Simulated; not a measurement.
# LiTbH4: a trial structure relaxed, part 3 of 3

Where does this trial cell of LiTbH4 go when cell and atoms are let free?

DFT PBE, scalar-relativistic, plane waves, PAW; 4f electrons in the core of a trivalent norm-conserving potential. The steps go on from the part before.

### 4 Final relaxation

The end of the coarse run is made exact in the group found at a tolerance of 0.06 Å and reduced to its primitive cell.

File input.yaml:

```yaml
crystal:
  lattice:
    - [3.4105739139, 0.0, 0.0]
    - [-1.705286957, 2.953643651, 0.0]
    - [0.0, 0.0, 5.8102578784]
  atoms:
    - { symbol: Li, position: [0.0, 0.0, 0.5] }
    - { symbol: Tb, position: [0.0, 0.0, 0.0] }
    - { symbol: H, position: [0.3333333333, 0.6666666667, 0.7859698791] }
    - { symbol: H, position: [0.3333333333, 0.6666666667, 0.2140301209] }
    - { symbol: H, position: [0.6666666667, 0.3333333333, 0.7859698791] }
    - { symbol: H, position: [0.6666666667, 0.3333333333, 0.2140301209] }
basis:
  ecutwfc: 690
kpoints:
  mp_grid: { grid: [12, 12, 8] }
hamiltonian:
  xc: pbe
  pseudopotentials:
    kind: paw
    paw: { Tb: "pseudopotentials/pbe/nc/lanthanide_3plus/Tb.nc.paw" }
scf:
  occupations: { method: gaussian, width: 0.1 }
output:
  forces: true
  stress: true
  eigenvalues: true
relax:
  adjacent_minimum: "off"
  f_tol: 0.01
  max_steps: 80
  cell: { stress_tol: 0.05 }
```

Command:

```
$ dft run input.yaml --threads 1 --pin off --max-ram 2560MiB --backend cpu --events-out ev --progress --plain --runs-dir out
```

Standard output:

```text
Warning: RAYON_NUM_THREADS=1 ignored (pool sized by the plan → 1); use --threads N
Tb: read from a norm-conserving record beside PAW files; such a site has no one-centre terms, and under a hybrid no exact exchange with its core (scaled_semilocal), whatever hamiltonian.pseudopotentials.frozen_core_exchange says
Engine: dft, aarch64-unknown-linux-gnu
Pseudopotentials: kind: paw
Pseudopotential: Li, paw, valence charge 3, recommended cutoff 420 eV (normal), Li.paw
Pseudopotential: Tb, nc, valence charge 11, recommended cutoff 680.284656 eV (normal), <dir>
Pseudopotential: H, paw, valence charge 1, recommended cutoff 420 eV (normal), H.paw
Functional definition: PBE
  parameter kappa = 0.804
  parameter beta = 0.06672455060314922
  exchange = pbe_x(kappa = kappa, mu = beta*pi^2/3)
  correlation = pbe_c(beta = beta)
Crystal: 6 atoms, lattice volume = 58.530 Å³
Basis set: ecut = 690 eV, 2407 PW (Γ), exchange–correlation on 60×60×100 points (8 copies of the dense FFT grid, shifted against one another)
Bands: 15, of which v1, the nominal top of the filled ones, is band 9 counted from 1 (8 counted from 0)
Symmetry: 24 space group operations
Space group: P6/mmm (ITA 191), of the structure as read, at distance tolerance 3.9e-5 Å
k-points: 95 of 1152
Non-local potential: Li, projectors of the file, l = 0: 3, l = 1: 2, l = 2: 1
Non-local potential: Tb, projectors of the file, l = 0: 2, l = 1: 2, l = 2: 2, l = 3: 1
Non-local potential: H, projectors of the file, l = 0: 2, l = 1: 1
PAW form: soft (Blöchl's): semilocal exchange-correlation on the pseudo side does not see the compensation charge
PAW one-centre angular grid: Li, 110 points (default); XC on 64 Gauss nodes
PAW one-centre angular grid: H, 110 points (default); XC on 64 Gauss nodes
Initial density: superposition of atomic densities (chi_scale 0.1, normalization cell, long waves kept (reshape's long-wave potential 0.25 eV rms))
Initial wavefunctions: pseudopotential atomic-orbital guess
Functional: x = pbe(κ = 0.804, μ = 0.2195149727645171), c = pbe(β = 0.06672455060314922)
SCF iter   1: F=—  HF=-1430.018946 eV  |F-HF|=—  |Δ(HF+E_count)|=         —  Δρ=6.20e-2  dr2=2.73e0  ethr=3.10e-3  ⟨swp⟩=6.1  Hψ=8420  notcnv=0  defer=2
preconditioner: auto → Kerker (q_TF=auto, 2.242 Å⁻¹)  [metal: Δε(μ)=0.041 eV  Ē_g=8.377 eV  σ=0.100 eV  W_gap=0.23  n_scr=10 (ndim 8)  ℏωp=13.7 eV  f_vac=0.000  D(μ)=0.72/eV (n_scr^D=2)]
SCF iter   2: F=—  HF=-1429.397600 eV  |F-HF|=—  |Δ(HF+E_count)|=   6.21e-1  Δρ=2.99e-2  dr2=8.74e-1  ethr=3.10e-3  ⟨swp⟩=2.8  Hψ=2811  notcnv=0  defer=153
SCF iter   3: F=—  HF=-1429.134738 eV  |F-HF|=—  |Δ(HF+E_count)|=   2.63e-1  Δρ=6.25e-3  dr2=8.95e-2  ethr=3.10e-3  ⟨swp⟩=2.7  Hψ=2299  notcnv=0  defer=153
SCF iter   4: F=—  HF=-1429.118245 eV  |F-HF|=—  |Δ(HF+E_count)|=   1.65e-2  Δρ=1.62e-3  dr2=3.20e-3  ethr=4.97e-4  ⟨swp⟩=2.1  Hψ=2204  notcnv=0  defer=155
SCF iter   5: F=—  HF=-1429.117860 eV  |F-HF|=—  |Δ(HF+E_count)|=   3.84e-4  Δρ=3.93e-4  dr2=1.13e-4  ethr=1.78e-5  ⟨swp⟩=2.0  Hψ=1607  notcnv=0  defer=155
SCF iter   6: F=—  HF=-1429.117874 eV  |F-HF|=—  |Δ(HF+E_count)|=   1.36e-5  Δρ=8.42e-5  dr2=5.39e-6  ethr=6.26e-7  ⟨swp⟩=2.5  Hψ=2014  notcnv=0  defer=155
SCF iter   7: F=—  HF=-1429.117876 eV  |F-HF|=—  |Δ(HF+E_count)|=   1.93e-6  Δρ=1.90e-5  dr2=3.02e-7  ethr=3.00e-8  ⟨swp⟩=2.5  Hψ=2110  notcnv=0  defer=154
SCF iter   8: F=-1429.117876 eV  HF=-1429.117876 eV  |F-HF|=7.02e-9  |Δ(HF+E_count)|=   7.34e-8  Δρ=5.90e-6  dr2=3.34e-8  ethr=5.56e-10  ⟨swp⟩=11.5  Hψ=7837  notcnv=0
SCF 1 converged in 8 iterations: F = -1429.117876 eV  dr2 = 3.34e-8
relax step   1: F+E_penalty+E_count = -1429.11787601 eV  Δ(F+E_penalty+E_count) = +0.000e0 eV  max|allowed force component| = 4.180e-2 eV/Å  Δτ_max = 0.0000 Å  P = +0.100 GPa  Ω = 58.530 Å³  (8 SCF iters, dr2 threshold 1.00e-7 eV, accepted)
Crystal: 6 atoms, lattice volume = 59.018 Å³
Basis set: ecut = 690 eV, 2431 PW (Γ), exchange–correlation on 60×60×100 points (8 copies of the dense FFT grid, shifted against one another)
Initial density: handed on by an earlier stage of this run
Initial wavefunctions: those handed on with the density
iter 1 solved again at ethr=1.66e-4 eV; its pass at ethr=3.10e-3 eV (dr2=2.99e-2 eV) is discarded
SCF iter   1: F=—  HF=-1429.126778 eV  |F-HF|=—  |Δ(HF+E_count)|=         —  Δρ=4.92e-3  dr2=2.99e-2  ethr=1.66e-4  ⟨swp⟩=1.9  Hψ=9635  notcnv=0
preconditioner: auto → Kerker (q_TF=auto, 2.238 Å⁻¹)  [metal: Δε(μ)=0.020 eV  Ē_g=7.749 eV  σ=0.100 eV  W_gap=0.12  n_scr=10 (ndim 8)  ℏωp=13.7 eV  f_vac=0.000  D(μ)=0.97/eV (n_scr^D=2)]
SCF iter   2: F=—  HF=-1429.122540 eV  |F-HF|=—  |Δ(HF+E_count)|=   4.24e-3  Δρ=2.87e-3  dr2=1.20e-2  ethr=1.66e-4  ⟨swp⟩=1.3  Hψ=1457  notcnv=0
SCF iter   3: F=—  HF=-1429.119480 eV  |F-HF|=—  |Δ(HF+E_count)|=   3.06e-3  Δρ=3.42e-4  dr2=9.00e-5  ethr=6.69e-5  ⟨swp⟩=2.0  Hψ=1674  notcnv=0
SCF iter   4: F=—  HF=-1429.119456 eV  |F-HF|=—  |Δ(HF+E_count)|=   2.43e-5  Δρ=6.23e-5  dr2=9.39e-6  ethr=5.00e-7  ⟨swp⟩=2.7  Hψ=2073  notcnv=0
SCF iter   5: F=—  HF=-1429.119454 eV  |F-HF|=—  |Δ(HF+E_count)|=   1.86e-6  Δρ=2.57e-5  dr2=6.04e-7  ethr=5.22e-8  ⟨swp⟩=2.1  Hψ=1769  notcnv=0
SCF iter   6: F=-1429.119454 eV  HF=-1429.119454 eV  |F-HF|=1.70e-9  |Δ(HF+E_count)|=   1.79e-7  Δρ=6.65e-6  dr2=5.09e-8  ethr=3.33e-9  ⟨swp⟩=6.6  Hψ=6754  notcnv=0
SCF 2 converged in 6 iterations: F = -1429.119454 eV  dr2 = 5.09e-8
relax step   2: F+E_penalty+E_count = -1429.11945400 eV  Δ(F+E_penalty+E_count) = -1.578e-3 eV  max|allowed force component| = 5.188e-2 eV/Å  Δτ_max = 0.0519 Å  P = +1.074 GPa  Ω = 59.018 Å³  energy of the carried Pulay correction = -2.415e-5 eV  (6 SCF iters, dr2 threshold 6.00e-7 eV, accepted)
Crystal: 6 atoms, lattice volume = 59.631 Å³
Basis set: ecut = 690 eV, 2491 PW (Γ), exchange–correlation on 60×60×100 points (8 copies of the dense FFT grid, shifted against one another)
iter 1 solved again at ethr=2.36e-5 eV; its pass at ethr=3.10e-3 eV (dr2=4.24e-3 eV) is discarded
SCF iter   1: F=—  HF=-1429.124411 eV  |F-HF|=—  |Δ(HF+E_count)|=         —  Δρ=1.61e-3  dr2=4.29e-3  ethr=2.36e-5  ⟨swp⟩=2.0  Hψ=9037  notcnv=0
preconditioner: auto → Kerker (q_TF=auto, 2.235 Å⁻¹)  [metal: Δε(μ)=0.051 eV  Ē_g=7.663 eV  σ=0.100 eV  W_gap=0.28  n_scr=10 (ndim 8)  ℏωp=13.6 eV  f_vac=0.000  D(μ)=0.88/eV (n_scr^D=2)]
SCF iter   2: F=—  HF=-1429.123799 eV  |F-HF|=—  |Δ(HF+E_count)|=   6.12e-4  Δρ=9.57e-4  dr2=1.95e-3  ethr=2.36e-5  ⟨swp⟩=1.1  Hψ=1431  notcnv=0
SCF iter   3: F=—  HF=-1429.123279 eV  |F-HF|=—  |Δ(HF+E_count)|=   5.20e-4  Δρ=1.87e-4  dr2=2.87e-5  ethr=1.08e-5  ⟨swp⟩=2.0  Hψ=1662  notcnv=0
SCF iter   4: F=—  HF=-1429.123278 eV  |F-HF|=—  |Δ(HF+E_count)|=   5.45e-7  Δρ=3.76e-5  dr2=3.32e-6  ethr=1.60e-7  ⟨swp⟩=2.4  Hψ=1834  notcnv=0
SCF iter   5: F=-1429.123278 eV  HF=-1429.123278 eV  |F-HF|=5.07e-8  |Δ(HF+E_count)|=   5.59e-7  Δρ=1.29e-5  dr2=1.27e-7  ethr=3.33e-9  ⟨swp⟩=7.0  Hψ=7148  notcnv=0
SCF 3 converged in 5 iterations: F = -1429.123278 eV  dr2 = 1.27e-7
relax step   3: F+E_penalty+E_count = -1429.12327755 eV  Δ(F+E_penalty+E_count) = -3.824e-3 eV  max|allowed force component| = 2.009e-3 eV/Å  Δτ_max = 0.0127 Å  P = +0.053 GPa  Ω = 59.631 Å³  energy of the carried Pulay correction = -5.418e-5 eV  (5 SCF iters, dr2 threshold 6.00e-7 eV, accepted)
Crystal: 6 atoms, lattice volume = 59.693 Å³
iter 1 solved again at ethr=7.72e-8 eV; its pass at ethr=3.10e-3 eV (dr2=1.39e-5 eV) is discarded
SCF iter   1: F=—  HF=-1429.123298 eV  |F-HF|=—  |Δ(HF+E_count)|=         —  Δρ=1.02e-4  dr2=1.21e-5  ethr=7.72e-8  ⟨swp⟩=3.1  Hψ=9506  notcnv=0
preconditioner: auto → Kerker (q_TF=auto, 2.234 Å⁻¹)  [metal: Δε(μ)=0.034 eV  Ē_g=7.668 eV  σ=0.100 eV  W_gap=0.19  n_scr=10 (ndim 8)  ℏωp=13.6 eV  f_vac=0.000  D(μ)=0.92/eV (n_scr^D=2)]
SCF iter   2: F=—  HF=-1429.123298 eV  |F-HF|=—  |Δ(HF+E_count)|=   3.98e-8  Δρ=5.89e-5  dr2=6.05e-6  ethr=6.72e-8  ⟨swp⟩=1.0  Hψ=1431  notcnv=0
SCF iter   3: F=—  HF=-1429.123296 eV  |F-HF|=—  |Δ(HF+E_count)|=   1.44e-6  Δρ=1.59e-5  dr2=4.73e-7  ethr=3.36e-8  ⟨swp⟩=2.0  Hψ=1588  notcnv=0
SCF iter   4: F=-1429.123296 eV  HF=-1429.123296 eV  |F-HF|=2.71e-9  |Δ(HF+E_count)|=   7.68e-8  Δρ=3.14e-6  dr2=5.21e-9  ethr=2.06e-10  ⟨swp⟩=4.8  Hψ=6447  notcnv=0
SCF 4 converged in 4 iterations: F = -1429.123296 eV  dr2 = 5.21e-9
relax step   4: F+E_penalty+E_count = -1429.12329618 eV  Δ(F+E_penalty+E_count) = -1.862e-5 eV  max|allowed force component| = 1.242e-3 eV/Å  Δτ_max = 0.0002 Å  P = +0.005 GPa  Ω = 59.693 Å³  energy of the carried Pulay correction = -5.722e-5 eV  (4 SCF iters, dr2 threshold 3.70e-8 eV, accepted)
Basis set: ecut = 690 eV, 2491 PW (Γ), exchange–correlation on 60×60×108 points (8 copies of the dense FFT grid, shifted against one another)
Initial wavefunctions: pseudopotential atomic-orbital guess (no wavefunctions were taken with the density)
iter 1 solved again at ethr=4.31e-8 eV; its pass at ethr=3.10e-3 eV (dr2=7.76e-6 eV) is discarded
SCF iter   1: F=—  HF=-1429.123345 eV  |F-HF|=—  |Δ(HF+E_count)|=         —  Δρ=4.76e-5  dr2=2.88e-8  ethr=4.31e-8  ⟨swp⟩=4.4  Hψ=12823  notcnv=0
preconditioner: auto → Kerker (q_TF=auto, 2.234 Å⁻¹)  [metal: Δε(μ)=0.033 eV  Ē_g=7.669 eV  σ=0.100 eV  W_gap=0.18  n_scr=10 (ndim 8)  ℏωp=13.6 eV  f_vac=0.000  D(μ)=0.92/eV (n_scr^D=2)]
SCF iter   2: F=—  HF=-1429.123364 eV  |F-HF|=—  |Δ(HF+E_count)|=   1.86e-5  Δρ=2.40e-5  dr2=8.54e-9  ethr=1.60e-10  ⟨swp⟩=2.4  Hψ=2343  notcnv=0
SCF iter   3: F=—  HF=-1429.123370 eV  |F-HF|=—  |Δ(HF+E_count)|=   6.51e-6  Δρ=8.23e-7  dr2=7.15e-10  ethr=4.74e-11  ⟨swp⟩=2.2  Hψ=2305  notcnv=0
SCF iter   4: F=—  HF=-1429.123370 eV  |F-HF|=—  |Δ(HF+E_count)|=  7.17e-10  Δρ=3.25e-7  dr2=1.71e-10  ethr=3.97e-12  ⟨swp⟩=2.1  Hψ=1714  notcnv=0
SCF iter   5: F=-1429.123370 eV  HF=-1429.123370 eV  |F-HF|=2.27e-12  |Δ(HF+E_count)|=  1.56e-10  Δρ=1.19e-7  dr2=1.31e-11  ethr=1.00e-12  ⟨swp⟩=6.0  Hψ=5964  notcnv=0
SCF 5 converged in 5 iterations: F = -1429.123370 eV  dr2 = 1.31e-11
relax step   5: F+E_penalty+E_count = -1429.12337020 eV  Δ(F+E_penalty+E_count) = -7.402e-5 eV  max|allowed force component| = 1.253e-3 eV/Å  Δτ_max = 0.0000 Å  P = +0.009 GPa  Ω = 59.693 Å³  stress off target by 2.12e-2 GPa  SCF on the basis re-selected at this cell (its energy is not comparable with the rows above)  (5 SCF iters)
basis re-selected at this cell: Δ(F+E_penalty+E_count) = -7.402e-5 eV, ΔP = +0.004 GPa vs the last step (what re-selecting the basis moved, of the pressure what is left beyond the Pulay correction that the steps carried, after the strain that the cell walked since its last selection, with what the two solves' SCF thresholds leave and, on support functions, any second-order correction that the steps lacked; it is no measure of the basis error at this ecutwfc). The dense FFT grid was sized anew with the basis: this SCF ran on 30×30×54 points, the steps before it on 30×30×50, so part of this shift can come from that change (see relax.cell in the input reference). This SCF's stress stands 2.12e-2 GPa from its target on what of the cell is left free (relax.cell.stress_tol is 5.00e-2 GPa) and its largest allowed force component is 1.25e-3 eV/Å (relax.f_tol is 1.00e-2 eV/Å): within both
SCF converged after 5 iterations
Free energy (F): -1429.123370 eV
Harris-Foulkes:  -1429.123370 eV  (|F-HF|=2.27e-12)
Internal energy: -1429.118766 eV  (E = F + TS)
E sigma→0 (E₀):  -1429.121068 eV
Entropy (-TS):   -0.004604 eV (-0.767 meV/atom)
Fermi energy:    6.834341 eV
--- Per-component energies (eV) ---
  E_band       = -231.647482
  E_kinetic    = 357.491263
  E_local      = -908.033572  (includes V_loc(G=0)·N_el)
  E_nonlocal   = 3.685638
  E_hartree    = 294.820861
  E_xc         = -341.278317
  E_vxc        = -259.455375  (∫ρ·V_xc dr)
  E_paw        = -22.819422  (= ΣΔE_a)
  E_vpaw       = -14.977220  (= ΣTr[D̂ρ^β])
  E_aug_tail   = -0.000026  (compensation charges beyond the density's cutoff)
  E_ewald      = -812.985191
  E_smearing   = -0.004604  (= −TS)
  E_closure    = 0.000000  (closes the sum)
  Σ components = -1429.123370   (vs F -1429.123370, Δ=0.00e0)
--- Forces (eV/Å), atoms counted from 1 ---
  atom   1  Li     0.00000000     0.00000000     0.00000000
  atom   2  Tb    -0.00000000    -0.00000000     0.00000000
  atom   3  H      0.00000000    -0.00000000     0.00125287
  atom   4  H      0.00000000    -0.00000000    -0.00125287
  atom   5  H     -0.00000000     0.00000000     0.00125287
  atom   6  H     -0.00000000     0.00000000    -0.00125287
  max |Σ_I F_I| component: 4.34e-19 eV/Å
--- Stress (GPa, compression-positive) ---
        0.021201       0.000000       0.000000
        0.000000       0.021201      -0.000000
        0.000000      -0.000000      -0.016496
  P = ⅓ Tr σ = 0.0086 GPa (0.086 kbar)
--- Band table (eV; the first three rows and the last of 95) ---
  k-point 0: bands = ["-41.3874", "-38.7721", "-15.8442", "-15.0779", "-15.0779", "-1.7842", "1.2762", "4.9485", "8.0785", "8.6662", "8.6662", "9.8134", "10.8858", "11.1273", "11.1273"]
  k-point 1: bands = ["-41.3874", "-38.7721", "-15.8440", "-15.0779", "-15.0779", "-1.7482", "1.1585", "5.1067", "8.0934", "8.6684", "8.6684", "9.7859", "10.4896", "11.1004", "11.1004"]
  k-point 2: bands = ["-41.3874", "-38.7722", "-15.8436", "-15.0779", "-15.0779", "-1.6533", "0.8874", "5.4910", "8.1313", "8.6737", "8.6737", "9.7179", "9.7963", "11.0381", "11.0381"]
  k-point 94: bands = ["-41.3841", "-38.6855", "-15.7281", "-15.7281", "-15.6151", "2.3567", "2.3567", "2.7929", "2.7929", "7.4732", "10.1800", "10.7217", "10.7217", "11.9326", "11.9326"]
--- Relaxed structure (4 steps of the walk, 4 accepted, 1 SCFs on fresh bases) ---
  F+E_penalty+E_count = -1429.12337020 eV   max|allowed force component| = 1.253e-3 eV/Å   (the final SCF, on the basis selected at the relaxed cell)
  cell:  # Å, volume = 59.6929 Å³
    - [3.4167136785875893, 2.8919594662598677e-11, -1.136026066004161e-18]
    - [-1.7083568393188395, 2.9589608431001717, 5.680130330104074e-19]
    - [-1.9353353912313785e-18, -7.685597483672664e-34, 5.904389876830081]
  atoms:
    - { symbol: Li, position: [3.3703774026776627e-34, 7.528033613863788e-36, 0.5000000000000001] }
    - { symbol: Tb, position: [8.303526576326993e-35, -3.899861024446671e-35, -3.980829565645158e-19] }
    - { symbol: H, position: [0.3333333333333333, 0.6666666666666667, 0.7926795301260846] }
    - { symbol: H, position: [0.3333333333333333, 0.6666666666666667, 0.20732046987391547] }
    - { symbol: H, position: [0.6666666666666666, 0.3333333333333334, 0.7926795301260846] }
    - { symbol: H, position: [0.6666666666666666, 0.3333333333333334, 0.2073204698739155] }
```

Wall time 52 s (1 thread of Arm Neoverse V2, shared host); peak memory 0.43 GiB.

Relaxation path:

```
step  energy from step 1 (eV/cell)  largest force component (eV/Å)  pressure (GPa)  volume (Å³)
   1                        0.0000                          0.0418            0.10        58.53
   2                       -0.0016                          0.0519            1.07        59.02
   3                       -0.0054                          0.0020            0.05        59.63
   4                       -0.0054                          0.0012            0.01        59.69
   5                       -0.0055                          0.0013            0.01        59.69
```

Step 1 is the start. Step 5 repeats the geometry before it on a plane-wave basis chosen anew for that cell, so its energy need not be comparable with the rows above.

|  | before | after | change |
| --- | --- | --- | --- |
| a (Å) | 3.411 | 3.417 | +0.2 % |
| b (Å) | 3.411 | 3.417 | +0.2 % |
| c (Å) | 5.810 | 5.904 | +1.6 % |
| volume (Å³/atom) | 9.76 | 9.95 | +2.0 % |
| shortest distance (Å) | 1.969 | 1.973 | +0.2 % |
| space group (0.01 Å) | P6/mmm | P6/mmm | same |

The run keeps the 24 symmetry operations of the start, so it could not have lowered the symmetry.

### 5 Results

What follows sums up all 3 parts. Changes of volume or cell count from the first structure of part 1.

```
                                                              quantity                                                                       value
                                symmetry at the end (tolerance 0.05 Å)                                                space group P6/mmm (No. 191)
                                                     conventional cell  a = 3.417 Å, b = 3.417 Å, c = 5.904 Å, α = 90.00°, β = 90.00°, γ = 120.00°
                                                                volume                                                                9.95 Å³/atom
energy over the elements (uncorrected; H, N, O, F and Cl as molecules)                                                               -0.08 eV/atom
                                                       gap on the mesh                                                                none (metal)
```

In words: The space group P6/mmm (No. 191) is kept, and the volume per atom grows by 3.3 % from the first guess. A negative formation energy is needed for stability but isn't enough; other structures and compounds were not set against it here. No finished test with a distortion of lower symmetry is shown, so the end may be a saddle point. Spin-orbit coupling is left out for Tb. The lanthanide's 4f electrons sit in the core of its potential, so it is trivalent by construction and shows no f bands or moments.

